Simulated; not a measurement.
# C₃BF₉O₃: single points with varied inputs

How do the results and run time of C₃BF₉O₃ respond when the settings are drawn wide?

The runs use an electronic-structure code, Gaussian basis; the settings change from run to run.

## Step 1: The molecule

An earlier PBE0-D4 in a triple-zeta def2 set relaxation fixed the geometry.

SMILES `FC(F)(F)OB(OC(F)(F)F)OC(F)(F)F`, 16 atoms, charge 0, spin multiplicity 1.

Atoms are counted from 1 here; the program's logs count them from 0.

Bond lengths: F1–C2 1.319 Å, C2–F3 1.328 Å, C2–F4 1.328 Å, C2–O5 1.356 Å, O5–B6 1.364 Å, B6–O7 1.364 Å, B6–O12 1.364 Å, O7–C8 1.356 Å, C8–F9 1.328 Å, C8–F10 1.328 Å, C8–F11 1.319 Å, O12–C13 1.356 Å, C13–F14 1.319 Å, C13–F15 1.328 Å, C13–F16 1.328 Å. Angles: F1–C2–F3 108.7°, F1–C2–F4 108.7°, F1–C2–O5 108.1°, F3–C2–F4 108.4°, F3–C2–O5 111.5°, F4–C2–O5 111.5°, C2–O5–B6 125.3°, O5–B6–O7 120.0°, O5–B6–O12 120.0°, O7–B6–O12 120.0°, B6–O7–C8 125.3°, O7–C8–F9 111.5°, O7–C8–F10 111.5°, O7–C8–F11 108.1°, F9–C8–F10 108.4°, F9–C8–F11 108.7°, F10–C8–F11 108.7°, B6–O12–C13 125.3° and more.

As a file:

```xyz
16

F    -3.0356    0.7805    1.5224
C    -1.7289    0.6081    1.5784
F    -1.1682    1.7394    1.9904
F    -1.4631   -0.3394    2.4702
O    -1.2967    0.2610    0.3405
B    -0.0014   -0.0011    0.0027
O     0.9793    0.0779    0.9476
C     2.2969   -0.1597    0.7312
F     2.8009    0.6763   -0.1692
F     2.5050   -1.4022    0.3108
F     2.9367    0.0126    1.8720
O     0.3133   -0.3422   -1.2801
C    -0.5724   -0.4526   -2.3012
F     0.0943   -0.7985   -3.3858
F    -1.4893   -1.3805   -2.0522
F    -1.1938    0.6979   -2.5333
```

## Step 2: wPBEh/def2-mTZVP

Set apart from the defaults: a point charge of 1.00 e beside it.

in.yaml

```yaml
crystal:
  periodic: [false, false, false]
  atoms:
    - {symbol: F, position_ang: [-3.035598, 0.780518, 1.522412]}
    - {symbol: C, position_ang: [-1.728862, 0.608082, 1.578355]}
    - {symbol: F, position_ang: [-1.168244, 1.739356, 1.990358]}
    - {symbol: F, position_ang: [-1.463111, -0.339422, 2.470230]}
    - {symbol: O, position_ang: [-1.296712, 0.261046, 0.340533]}
    - {symbol: B, position_ang: [-0.001386, -0.001093, 0.002671]}
    - {symbol: O, position_ang: [0.979281, 0.077886, 0.947551]}
    - {symbol: C, position_ang: [2.296899, -0.159712, 0.731190]}
    - {symbol: F, position_ang: [2.800950, 0.676347, -0.169229]}
    - {symbol: F, position_ang: [2.504965, -1.402224, 0.310831]}
    - {symbol: F, position_ang: [2.936736, 0.012639, 1.871951]}
    - {symbol: O, position_ang: [0.313284, -0.342186, -1.280056]}
    - {symbol: C, position_ang: [-0.572360, -0.452641, -2.301242]}
    - {symbol: F, position_ang: [0.094342, -0.798478, -3.385829]}
    - {symbol: F, position_ang: [-1.489349, -1.380515, -2.052229]}
    - {symbol: F, position_ang: [-1.193837, 0.697896, -2.533297]}
basis:
  gaussian: {orbitals: def2-mTZVP, point_charges: [{charge: 1.00, position_ang: [7.782, 0.998, -0.545]}]}
hamiltonian: {xc: {name: wPBEh}}
```

Run with:

```console
$ dft run in.yaml --threads 11 --pin off --events-out ev --progress --plain --max-ram 120832MiB --backend cuda --devices 0, --max-vram 75GiB
```

Output:

```text
Functional definition: wPBEh
  name "wPBEh"
  cite "Heyd, Scuseria & Ernzerhof, J. Chem. Phys. 118, 8207 (2003) doi:10.1063/1.1564060"
  cite "Krukau, Vydrov, Izmaylov & Scuseria, J. Chem. Phys. 125, 224106 (2006) doi:10.1063/1.2404663"
  cite "Heyd & Scuseria, J. Chem. Phys. 120, 7274 (2004) doi:10.1063/1.1668634"
  cite "Ernzerhof & Perdew, J. Chem. Phys. 109, 3313 (1998) doi:10.1063/1.476928"
  cite "Perdew, Burke & Ernzerhof, Phys. Rev. Lett. 77, 3865 (1996) doi:10.1103/PhysRevLett.77.3865"
  parent pbe
  parameter a = 0.25
  parameter omega = 0.11/bohr
  exchange = wpbe_x - a*pbe_x_sr(omega) + a*exact_x_sr(omega)
  correlation = pbe_c
2469 factors; their error is unknown
157 factors; integrals over basis functions are off by at most 2.1e-7 eV
mean field evaluation 1: about -34356.5964 eV, gradient 9.5e1 eV
mean field evaluation 2: about -34345.5897 eV, gradient 1.3e2 eV
mean field evaluation 4: about -34368.3073 eV, gradient 2.1e0 eV
mean field evaluation 8: about -34368.3158 eV, gradient 3.9e-2 eV
mean field evaluation 16: about -34368.4143 eV, gradient 1.3e-4 eV
mean field -34368.41431637 eV, -1263.0159303785 hartree, gradient 6.0e-5 eV, S^2 0.000000; 0 other end points of the search recorded, 0 dependent functions left out
reference -34368.41435096 eV, -1263.0159316499 hartree; 64, 64 occupied and 255, 255 virtual orbitals, 2469 factors
Total energy: -34368.41435096 eV, -1263.0159316499 hartree
```

Wall time 1.5 s (1 × H100 with 11 threads of AMD EPYC 7R13, shared host); peak host memory 0.91 GiB.

## Step 3: B2PLYP/aug-cc-pVDZ

Set apart from the defaults: charge +1, multiplicity 2, a point charge of -1.00 e beside it.

Changes to in.yaml since step 2:

```diff
@@ -20,3 +20,6 @@
 basis:
-  gaussian: {orbitals: def2-mTZVP, point_charges: [{charge: 1.00, position_ang: [7.782, 0.998, -0.545]}]}
-hamiltonian: {xc: {name: wPBEh}}
+  gaussian: {orbitals: aug-cc-pVDZ, point_charges: [{charge: -1.00, position_ang: [7.211, -0.555, -0.155]}]}
+total_charge: 1
+magnetization: {spin_polarized: true, initial_magnetization: 1}
+hamiltonian: {xc: {name: B2PLYP}}
+output: {forces: true}
```

Launched as before.

Output (excerpt; [...] marks lines left out):

```text
Functional definition: B2PLYP
  name "B2PLYP"
  cite "Grimme, J. Chem. Phys. 124, 034108 (2006) doi:10.1063/1.2148954"
  cite "Becke, Phys. Rev. A 38, 3098 (1988) doi:10.1103/PhysRevA.38.3098"
  cite "Lee, Yang & Parr, Phys. Rev. B 37, 785 (1988) doi:10.1103/PhysRevB.37.785"
[...]
3482 factors; integrals over basis functions are off by at most 4.0e-4 eV
[...]
mean field -34328.28524903 eV, -1261.5412143543 hartree, gradient 2.9e-6 eV, S^2 0.763639; 6 other end points of the search recorded, 0 dependent functions left out
16 core orbitals not correlated: weight in the atoms' cores, before any rotation towards them, 1.000 or more for the frozen orbitals, at most 0.000 for the correlated occupied ones
reference -34328.28549801 eV, -1261.5412235043 hartree; 48, 47 occupied and 304, 305 virtual orbitals, 3482 factors
second order -93.16086063 eV of doubles, -0.00000000 eV of singles
[...]
Atom 6 at     0.979281     0.077886     0.947551 Å, force    -0.798006     0.345375     0.796084 eV/Å
Atom 7 at     2.296899    -0.159712     0.731190 Å, force     5.379589    -0.646117     0.451914 eV/Å
Atom 8 at     2.800950     0.676347    -0.169229 Å, force    -0.944202     0.411038    -0.146960 eV/Å
Atom 9 at     2.504965    -1.402224     0.310831 Å, force    -0.996182    -0.194729    -0.030598 eV/Å
Atom 10 at     2.936736     0.012639     1.871951 Å, force    -0.564916     0.076692     0.018757 eV/Å
Atom 11 at     0.313284    -0.342186    -1.280056 Å, force     1.668558     0.092054     1.463091 eV/Å
Atom 12 at    -0.572360    -0.452641    -2.301242 Å, force    -1.318344    -0.373650    -2.515088 eV/Å
Atom 13 at     0.094342    -0.798478    -3.385829 Å, force     0.339364    -0.047315     0.017105 eV/Å
Atom 14 at    -1.489349    -1.380515    -2.052229 Å, force    -0.082150    -0.326110     0.580107 eV/Å
Atom 15 at    -1.193837     0.697896    -2.533297 Å, force     0.044204     0.542961     0.378558 eV/Å
Dipole moment:     0.886117    -0.087299     0.081462 e Å
```

Wall time 12 s (1 × H100 with 11 threads of AMD EPYC 7R13, shared host); peak host memory 4.4 GiB.

Largest force 5.437 eV/Å, ⟨S²⟩ 0.764.

## Step 4: wB97X-V/pcseg-2

This run has atoms shaken by 0.15 Å, density fitting with cc-pVTZ-jkfit, a point charge of 1.00 e beside it, high accuracy.

in.yaml

```yaml
crystal:
  periodic: [false, false, false]
  atoms:
    - {symbol: F, position_ang: [-3.190470, 0.948096, 1.881912]}
    - {symbol: C, position_ang: [-2.170403, 0.783469, 1.595438]}
    - {symbol: F, position_ang: [-1.093285, 1.496080, 1.933080]}
    - {symbol: F, position_ang: [-1.374206, -0.502739, 2.385676]}
    - {symbol: O, position_ang: [-1.363457, 0.306638, 0.588826]}
    - {symbol: B, position_ang: [0.025070, 0.035547, 0.039109]}
    - {symbol: O, position_ang: [1.228186, 0.146549, 1.069289]}
    - {symbol: C, position_ang: [2.213094, -0.214578, 0.924075]}
    - {symbol: F, position_ang: [2.814823, 0.614972, -0.338632]}
    - {symbol: F, position_ang: [2.577669, -1.270371, 0.247872]}
    - {symbol: F, position_ang: [2.969206, 0.054384, 1.926281]}
    - {symbol: O, position_ang: [0.365702, -0.271481, -1.105401]}
    - {symbol: C, position_ang: [-0.426785, -0.205392, -2.620095]}
    - {symbol: F, position_ang: [0.239204, -0.615760, -3.372352]}
    - {symbol: F, position_ang: [-1.432248, -1.291642, -2.251898]}
    - {symbol: F, position_ang: [-1.262343, 0.638560, -2.596821]}
basis:
  gaussian: {orbitals: pcseg-2, fitting: {mean_field: cc-pVTZ-jkfit}, point_charges: [{charge: 1.00, position_ang: [5.992, -0.888, -0.961]}]}
hamiltonian: {xc: {name: wB97X-V}}
accuracy: high
output: {forces: true}
```

Same command.

Output (excerpt; [...] marks lines left out):

```text
Functional definition: wB97X-V
  name "wB97X-V"
  cite "Mardirossian & Head-Gordon, Phys. Chem. Chem. Phys. 16, 9904 (2014) doi:10.1039/C3CP54374A"
  cite "Becke, J. Chem. Phys. 107, 8554 (1997) doi:10.1063/1.475007"
  cite "Vydrov & Van Voorhis, J. Chem. Phys. 133, 244103 (2010) doi:10.1063/1.3521275"
[...]
      + integral(e_c_pw_opposite_spin*poly(b97_u_opposite, cos0, cos1)) + vv10(b, c)
1264 factors; integrals over basis functions are off by at most 7.1e-1 eV
1264 factors; integrals over basis functions are off by at most 1.5e-6 eV
[...]
mean field -34372.02011507 eV, -1263.1484410368 hartree, gradient 5.3e-8 eV, S^2 0.000000; 0 other end points of the search recorded, 0 dependent functions left out
[...]
reference -34372.02011483 eV, -1263.1484410281 hartree; 64, 64 occupied and 416, 416 virtual orbitals, 1264 factors
Total energy: -34372.02011483 eV, -1263.1484410281 hartree
[...]
Atom 6 at     1.228186     0.146549     1.069289 Å, force   -27.046477     6.643518     1.704619 eV/Å
Atom 7 at     2.213094    -0.214578     0.924075 Å, force    21.621192    -3.953561    -6.220106 eV/Å
Atom 8 at     2.814823     0.614972    -0.338632 Å, force     0.997452     1.982738     0.428393 eV/Å
Atom 9 at     2.577669    -1.270371     0.247872 Å, force    -0.135445    -4.492911     1.086052 eV/Å
Atom 10 at     2.969206     0.054384     1.926281 Å, force     3.238251    -0.499261     1.849204 eV/Å
Atom 11 at     0.365702    -0.271481    -1.105401 Å, force     0.376388    -0.156966    -7.068493 eV/Å
Atom 12 at    -0.426785    -0.205392    -2.620095 Å, force   -11.371698    -4.555096    18.455016 eV/Å
Atom 13 at     0.239204    -0.615760    -3.372352 Å, force    11.532377    -4.232237   -12.775763 eV/Å
Atom 14 at    -1.432248    -1.291642    -2.251898 Å, force     2.195141    -0.282591    -0.635962 eV/Å
Atom 15 at    -1.262343     0.638560    -2.596821 Å, force    -1.940281     8.160056    -1.733232 eV/Å
Dipole moment:    -1.783460     0.597622    -0.958591 e Å
```

Wall time 4 s (1 × H100 with 11 threads of AMD EPYC 7R13, shared host); peak host memory 1.4 GiB.

Largest force 31.104 eV/Å, dipole 10.14 D.

## Step 5: r2SCANh/def2-mTZVP

This run has multiplicity 3, restricted open-shell orbitals, relativity set to scalar.

in.yaml

```yaml
crystal:
  periodic: [false, false, false]
  atoms:
    - {symbol: F, position_ang: [-3.035598, 0.780518, 1.522412]}
    - {symbol: C, position_ang: [-1.728862, 0.608082, 1.578355]}
    - {symbol: F, position_ang: [-1.168244, 1.739356, 1.990358]}
    - {symbol: F, position_ang: [-1.463111, -0.339422, 2.470230]}
    - {symbol: O, position_ang: [-1.296712, 0.261046, 0.340533]}
    - {symbol: B, position_ang: [-0.001386, -0.001093, 0.002671]}
    - {symbol: O, position_ang: [0.979281, 0.077886, 0.947551]}
    - {symbol: C, position_ang: [2.296899, -0.159712, 0.731190]}
    - {symbol: F, position_ang: [2.800950, 0.676347, -0.169229]}
    - {symbol: F, position_ang: [2.504965, -1.402224, 0.310831]}
    - {symbol: F, position_ang: [2.936736, 0.012639, 1.871951]}
    - {symbol: O, position_ang: [0.313284, -0.342186, -1.280056]}
    - {symbol: C, position_ang: [-0.572360, -0.452641, -2.301242]}
    - {symbol: F, position_ang: [0.094342, -0.798478, -3.385829]}
    - {symbol: F, position_ang: [-1.489349, -1.380515, -2.052229]}
    - {symbol: F, position_ang: [-1.193837, 0.697896, -2.533297]}
basis:
  gaussian: {orbitals: def2-mTZVP}
magnetization: {spin_polarized: false, initial_magnetization: 2}
hamiltonian: {xc: {name: r2SCANh}, pseudopotentials: {relativity: scalar}}
output: {forces: true}
```

The command is unchanged.

Output (excerpt; [...] marks lines left out):

```text
Functional definition: r2SCANh
  name "r2SCANh"
  cite "Bursch, Neugebauer, Ehlert & Grimme, J. Chem. Phys. 156, 134105 (2022) doi:10.1063/5.0086040"
  cite "Furness, Kaplan, Ning, Perdew & Sun, J. Phys. Chem. Lett. 11, 8208 (2020) doi:10.1021/acs.jpclett.0c02405"
  cite "Furness, Kaplan, Ning, Perdew & Sun, J. Phys. Chem. Lett. 11, 9248 (2020) doi:10.1021/acs.jpclett.0c03077"
  parent r2scan
[...]
2469 factors; their error is unknown
[...]
mean field -34399.29617389 eV, -1264.1508177099 hartree, gradient 1.3e-5 eV, S^2 2.000000; 19 other end points of the search recorded, 0 dependent functions left out
[...]
reference -34399.29618558 eV, -1264.1508181395 hartree; 65, 63 occupied and 254, 256 virtual orbitals, 2469 factors
Total energy: -34399.29618558 eV, -1264.1508181395 hartree
Relativity: scalar
[...]
Atom 6 at     0.979281     0.077886     0.947551 Å, force     2.833569     0.169398     2.475069 eV/Å
Atom 7 at     2.296899    -0.159712     0.731190 Å, force     0.614467    -0.003226     0.367177 eV/Å
Atom 8 at     2.800950     0.676347    -0.169229 Å, force    -0.180775     0.245891    -0.207486 eV/Å
Atom 9 at     2.504965    -1.402224     0.310831 Å, force    -0.251669    -0.253300    -0.092090 eV/Å
Atom 10 at     2.936736     0.012639     1.871951 Å, force     0.101005     0.042096     0.243937 eV/Å
Atom 11 at     0.313284    -0.342186    -1.280056 Å, force     0.718800    -1.044800    -4.080209 eV/Å
Atom 12 at    -0.572360    -0.452641    -2.301242 Å, force     1.248333    -0.022466     0.672617 eV/Å
Atom 13 at     0.094342    -0.798478    -3.385829 Å, force     0.121177    -0.113595    -0.417110 eV/Å
Atom 14 at    -1.489349    -1.380515    -2.052229 Å, force    -0.419916    -0.326171     0.210002 eV/Å
Atom 15 at    -1.193837     0.697896    -2.533297 Å, force    -0.304794     0.483179     0.022851 eV/Å
Dipole moment:     0.224630    -0.008755     0.100105 e Å
```

Wall time 12 s (1 × H100 with 11 threads of AMD EPYC 7R13, shared host); peak host memory 1.4 GiB.

Largest force 4.344 eV/Å, dipole 1.18 D.

(Part 1 of 2 ends here.)
